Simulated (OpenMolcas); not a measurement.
# W²⁺ among point charges: CASSCF and CASPT2 levels and susceptibility, part 2 of 2

How does a field of 6 point charges split the states of W²⁺, and what χT follows?

OpenMolcas 26.06; ANO-RCC-VDZP, DKH2, active space 4 electrons in 5 orbitals (5d), orbitals: per spin and parity. Surroundings: 6 point charges of -0.5 e arranged as a tetragonal octahedron (D4h), 2.02 Å from the ion, with the axial distance 2.202 Å.

### 7 CASPT2: IPEA 0.25, imaginary shift 0.1 (closed shells correlated: 4f 5s 5p)

a.inp

```
>>> COPY JOB001 $Project.JobIph
&CASPT2
Multistate=5 1 2 3 4 5
NoMult
Frozen=14 9
IPEA=0.25
Imaginary=0.1
MaxIter=60
WThr=0.0 0.3 0.05
PrWF=0.5
NoMix
>>> COPY JOB002 $Project.JobIph
&CASPT2
Multistate=45 1 2 3 4 5 6 7 8 9 10 11 12 13 14 15 16 17 18 19 20 21 22
23 24 25 26 27 28 29 30 31 32 33 34 35 36 37 38 39 40 41 42 43 44 45
NoMult
Frozen=14 9
IPEA=0.25
Imaginary=0.1
MaxIter=60
WThr=0.0 0.3 0.05
PrWF=0.5
NoMix
>>> COPY JOB003 $Project.JobIph
&CASPT2
Multistate=50 1 2 3 4 5 6 7 8 9 10 11 12 13 14 15 16 17 18 19 20 21 22
23 24 25 26 27 28 29 30 31 32 33 34 35 36 37 38 39 40 41 42 43 44 45 46
47 48 49 50
NoMult
Frozen=14 9
IPEA=0.25
Imaginary=0.1
MaxIter=60
WThr=0.0 0.3 0.05
PrWF=0.5
NoMix
```

The program printed:

```text
Orbital specifications:
      -----------------------

      Symmetry species                           1   2
                                                ag  au
      Frozen orbitals                           14   9
      Inactive orbitals                          1  10
      Active orbitals                            5   0
      Secondary orbitals                        16  13
      Deleted orbitals                           0   0
      Number of basis functions                 36  32
Type of calculation                        SS-CASPT2
      Fock operator                              state-specific
      IPEA shift                                 0.25
      Real shift                                 0.00
      Imaginary shift                            0.10
      The input orbitals will be transformed to quasi-canonical
Reference energy:      -16128.1376837369
      E2 (Non-variational):      -0.8008181214
      Shift correction:          -0.0001483961
      E2 (Variational):          -0.8009665175
      Total energy:          -16128.9386502544
      Residual norm:              0.0000001550
      Reference weight:           0.91775
      Contributions to the CASPT2 correlation energy
      Active & Virtual Only:         -0.0190847366
      One Inactive Excited:          -0.1371934640
      Two Inactive Excited:          -0.6445399208
Reference energy:      -16128.1264618582
      E2 (Non-variational):      -0.8009348967
      Shift correction:          -0.0001470360
      E2 (Variational):          -0.8010819328
      Total energy:          -16128.9275437910
      Residual norm:              0.0000001467
      Reference weight:           0.91783
      Contributions to the CASPT2 correlation energy
      Active & Virtual Only:         -0.0190274722
      One Inactive Excited:          -0.1376738455
      Two Inactive Excited:          -0.6442335790
::    CASPT2 Root  1     Total energy: -16128.93865025
::    CASPT2 Root  2     Total energy: -16128.92754379
::    CASPT2 Root  3     Total energy: -16128.91277853
::    CASPT2 Root  4     Total energy: -16128.90831943
::    CASPT2 Root  5     Total energy: -16128.90831943
Orbital specifications:
      -----------------------

      Symmetry species                           1   2
                                                ag  au
      Frozen orbitals                           14   9
      Inactive orbitals                          1  10
      Active orbitals                            5   0
      Secondary orbitals                        16  13
      Deleted orbitals                           0   0
      Number of basis functions                 36  32
Type of calculation                        SS-CASPT2
      Fock operator                              state-specific
      IPEA shift                                 0.25
      Real shift                                 0.00
      Imaginary shift                            0.10
      The input orbitals will be transformed to quasi-canonical
Reference energy:      -16128.0862523710
      E2 (Non-variational):      -0.8028207667
      Shift correction:          -0.0001939404
      E2 (Variational):          -0.8030147071
      Total energy:          -16128.8892670781
      Residual norm:              0.0000001311
      Reference weight:           0.91538
      Contributions to the CASPT2 correlation energy
      Active & Virtual Only:         -0.0236394157
      One Inactive Excited:          -0.1330124316
      Two Inactive Excited:          -0.6461689194
Reference energy:      -16128.0862523708
      E2 (Non-variational):      -0.8028207877
      Shift correction:          -0.0001939418
      E2 (Variational):          -0.8030147295
      Total energy:          -16128.8892671003
      Residual norm:              0.0000001311
      Reference weight:           0.91538
      Contributions to the CASPT2 correlation energy
      Active & Virtual Only:         -0.0236394370
      One Inactive Excited:          -0.1330124315
      Two Inactive Excited:          -0.6461689193
::    CASPT2 Root  1     Total energy: -16128.88926708
::    CASPT2 Root  2     Total energy: -16128.88926710
::    CASPT2 Root  3     Total energy: -16128.88541084
::    CASPT2 Root  4     Total energy: -16128.87274217
::    CASPT2 Root  5     Total energy: -16128.87067573
::    CASPT2 Root  6     Total energy: -16128.87142114
::    CASPT2 Root  7     Total energy: -16128.87142117
::    CASPT2 Root  8     Total energy: -16128.87365819
::    CASPT2 Root  9     Total energy: -16128.86706495
::    CASPT2 Root 10     Total energy: -16128.86706492
::    CASPT2 Root 11     Total energy: -16128.87011586
::    CASPT2 Root 12     Total energy: -16128.86665029
::    CASPT2 Root 13     Total energy: -16128.85994098
::    CASPT2 Root 14     Total energy: -16128.84921302
::    CASPT2 Root 15     Total energy: -16128.84921300
::    CASPT2 Root 16     Total energy: -16128.84921348
::    CASPT2 Root 17     Total energy: -16128.85361678
::    CASPT2 Root 18     Total energy: -16128.84936235
::    CASPT2 Root 19     Total energy: -16128.84936232
::    CASPT2 Root 20     Total energy: -16128.84954701
::    CASPT2 Root 21     Total energy: -16128.84803180
::    CASPT2 Root 22     Total energy: -16128.84865550
::    CASPT2 Root 23     Total energy: -16128.84865548
::    CASPT2 Root 24     Total energy: -16128.83833185
::    CASPT2 Root 25     Total energy: -16128.83761762
::    CASPT2 Root 26     Total energy: -16128.83395482
::    CASPT2 Root 27     Total energy: -16128.83068271
::    CASPT2 Root 28     Total energy: -16128.83068271
::    CASPT2 Root 29     Total energy: -16128.83223288
::    CASPT2 Root 30     Total energy: -16128.83293237
Orbital specifications:
      -----------------------

      Symmetry species                           1   2
                                                ag  au
      Frozen orbitals                           14   9
      Inactive orbitals                          1  10
      Active orbitals                            5   0
      Secondary orbitals                        16  13
      Deleted orbitals                           0   0
      Number of basis functions                 36  32
Type of calculation                        SS-CASPT2
      Fock operator                              state-specific
      IPEA shift                                 0.25
      Real shift                                 0.00
      Imaginary shift                            0.10
      The input orbitals will be transformed to quasi-canonical
Reference energy:      -16128.0542102086
      E2 (Non-variational):      -0.8033200973
      Shift correction:          -0.0001723062
      E2 (Variational):          -0.8034924034
      Total energy:          -16128.8577026121
      Residual norm:              0.0000000931
      Reference weight:           0.91599
      Contributions to the CASPT2 correlation energy
      Active & Virtual Only:         -0.0236891559
      One Inactive Excited:          -0.1331827493
      Two Inactive Excited:          -0.6464481921
Reference energy:      -16128.0542102086
      E2 (Non-variational):      -0.8033201034
      Shift correction:          -0.0001723063
      E2 (Variational):          -0.8034924097
      Total energy:          -16128.8577026183
      Residual norm:              0.0000000931
      Reference weight:           0.91599
      Contributions to the CASPT2 correlation energy
      Active & Virtual Only:         -0.0236891655
      One Inactive Excited:          -0.1331827457
      Two Inactive Excited:          -0.6464481921
::    CASPT2 Root  1     Total energy: -16128.85770261
::    CASPT2 Root  2     Total energy: -16128.85770262
::    CASPT2 Root  3     Total energy: -16128.85594838
::    CASPT2 Root  4     Total energy: -16128.85374569
::    CASPT2 Root  5     Total energy: -16128.85424901
::    CASPT2 Root  6     Total energy: -16128.84857925
::    CASPT2 Root  7     Total energy: -16128.84266742
::    CASPT2 Root  8     Total energy: -16128.84266741
::    CASPT2 Root  9     Total energy: -16128.83883105
::    CASPT2 Root 10     Total energy: -16128.84098724
::    CASPT2 Root 11     Total energy: -16128.83636418
::    CASPT2 Root 12     Total energy: -16128.83543367
::    CASPT2 Root 13     Total energy: -16128.83543368
::    CASPT2 Root 14     Total energy: -16128.83627567
::    CASPT2 Root 15     Total energy: -16128.81714451
::    CASPT2 Root 16     Total energy: -16128.81714451
::    CASPT2 Root 17     Total energy: -16128.81696929
::    CASPT2 Root 18     Total energy: -16128.83097924
::    CASPT2 Root 19     Total energy: -16128.82481150
::    CASPT2 Root 20     Total energy: -16128.81835043
::    CASPT2 Root 21     Total energy: -16128.81390837
::    CASPT2 Root 22     Total energy: -16128.80583813
::    CASPT2 Root 23     Total energy: -16128.81867272
::    CASPT2 Root 24     Total energy: -16128.81867267
::    CASPT2 Root 25     Total energy: -16128.79784416
::    CASPT2 Root 26     Total energy: -16128.79784412
::    CASPT2 Root 27     Total energy: -16128.80451061
::    CASPT2 Root 28     Total energy: -16128.80678082
::    CASPT2 Root 29     Total energy: -16128.80389762
::    CASPT2 Root 30     Total energy: -16128.80389761
```

This run: 18 s of run time, 1 thread, shared host.

SS-CASPT2: lowest energy less the reference's lowest, -0.8010 hartree; reference weights 0.877 to 0.918.

States without spin-orbit coupling:

```tsv
state	degeneracy	E (cm-1)	free-ion L (%)
5B1	1	0	D (100)
5A1	1	2438	D (100)
5B2	1	5678	D (100)
5E	2	6657	D (100)
3E	2	10838	H (47)
3A2	1	11685	H (65)
3A2	1	14264	P (40)
3B1	1	14465	H (84)
3E	2	14755	H (50)
3A1	1	14919	H (88)
3B1	1	15042	F (74)
3E	2	15711	H (41)
3B2	1	15802	H (52)
3A1	1	17275	G (90)
1E	2	17766	I (49)
1A1	1	18151	I (80)
1B2	1	18524	G (56)
1B1	1	18634	I (80)
3B1	1	18663	G (48)
3A1	1	19556	G (89)
3E	2	19596	H (37)
3A2	1	19629	H (65)
3E	2	19629	H (71)
3E	2	19752	G (45)
```

With spin-orbit coupling:

| E (cm-1) | Degeneracy | Label | 2S+1 | g |
| --- | --- | --- | --- | --- |
| 0 | 1 | A1 | 5 |  |
| 1180 | 1 | A2 | 5 |  |
| 2070 | 2 | E | 5 | 0.00 0.00 0.57 |
| 2850 | 1 | B1 | 5 |  |
| 3740 | 1 | A1 | 5 |  |
| 4010 | 2 | E | 5 | 0.00 0.00 2.32 |
| 5090 | 1 | B2 | 5 |  |
| 5310 | 1 | B1 | 5 |  |
| 8000 | 1 | B2 | 5 |  |
| 8090 | 2 | E | 5 | 0.00 0.00 4.33 |
| 8560 | 1 | A2 | 5 |  |
| 8810 | 2 | E | 5 | 0.00 0.00 4.45 |
| 8850 | 1 | A1 | 5 |  |
| 9560 | 1 | A2 | 5 |  |
| 9770 | 1 | A1 | 5 |  |
| 9990 | 1 | B1 | 5 |  |
| 9990 | 2 | E | 5 | 0.00 0.00 1.61 |
| 10160 | 1 | B2 | 5 |  |
| 10370 | 2 | E | 5 | 0.00 0.00 8.91 |
| 11230 | 1 | A1 | 3 |  |
| 13120 | 2 | E | 3 | 0.00 0.00 3.79 |
| 13350 | 1 | B2 | 3 |  |
| 13480 | 1 | A2 | 3 |  |
| 13520 | 1 | B1 | 3 |  |

Powder χT (cm³ K/mol): 0.00 at 2 K, 0.00 at 5 K, 0.01 at 10 K, 0.02 at 20 K, 0.05 at 50 K, 0.10 at 100 K, 0.15 at 150 K, 0.20 at 200 K, 0.25 at 250 K, 0.29 at 300 K.

### 8 The methods side by side

A. CASSCF
B. SS-CASPT2, IPEA 0.25, imaginary shift 0.1 (closed shells correlated: 4f 5s 5p)

```tsv
method	ground state	first state of that spin (cm-1)	first gap with spin-orbit (cm-1)	χT at 300 K
A	5B1	5A1 2463	1022.9	0.35
B	5B1	5A1 2438	1179.9	0.29
```

### 9 Results

What follows sums up all 2 parts.

| quantity | value |
| --- | --- |
| method | SS-CASPT2, IPEA 0.25, imaginary shift 0.1 (closed shells correlated: 4f 5s 5p) |
| spin-free ground state | 5B1, 1-fold in its orbital part |
| first state of the same spin within the active space | 5A1 at 2440 cm⁻¹ |
| lowest level | 1-fold A1 |
| next level | 1179.9 cm⁻¹ |
| χT at 300 K | 0.29 cm³ K/mol |
| effective moment at 300 K | 1.53 μB |

Cost by method:

```tsv
method	time of its own steps	time with the reference
A. CASSCF	28 s	28 s
B. SS-CASPT2, IPEA 0.25, imaginary shift 0.1, +4f 5s 5p	18 s	46 s
```

Times are of one thread on a shared host.

In words: The spin-free ground state (5B1) comes to 100 % from free-ion D terms and keeps the highest spin of the shell. χT at 300 K is 0.29, against 3.01 cm³ K/mol for the spin alone, so spin-orbit coupling lowers it. An active space of the d shell alone favours high spin; real ions in strong fields can be low spin. The field of point charges can differ much from that of real complexes. With metal d orbitals alone active, the gaps between spin states are rough; where two lie within a few thousand cm-1, their order is open. Point charges carry no covalency, so the field is a model and not that of real ligands.

Of two timed runs behind this, the shorter needed 18 s of wall time and the longer 28 s, on one thread (processor not recorded).
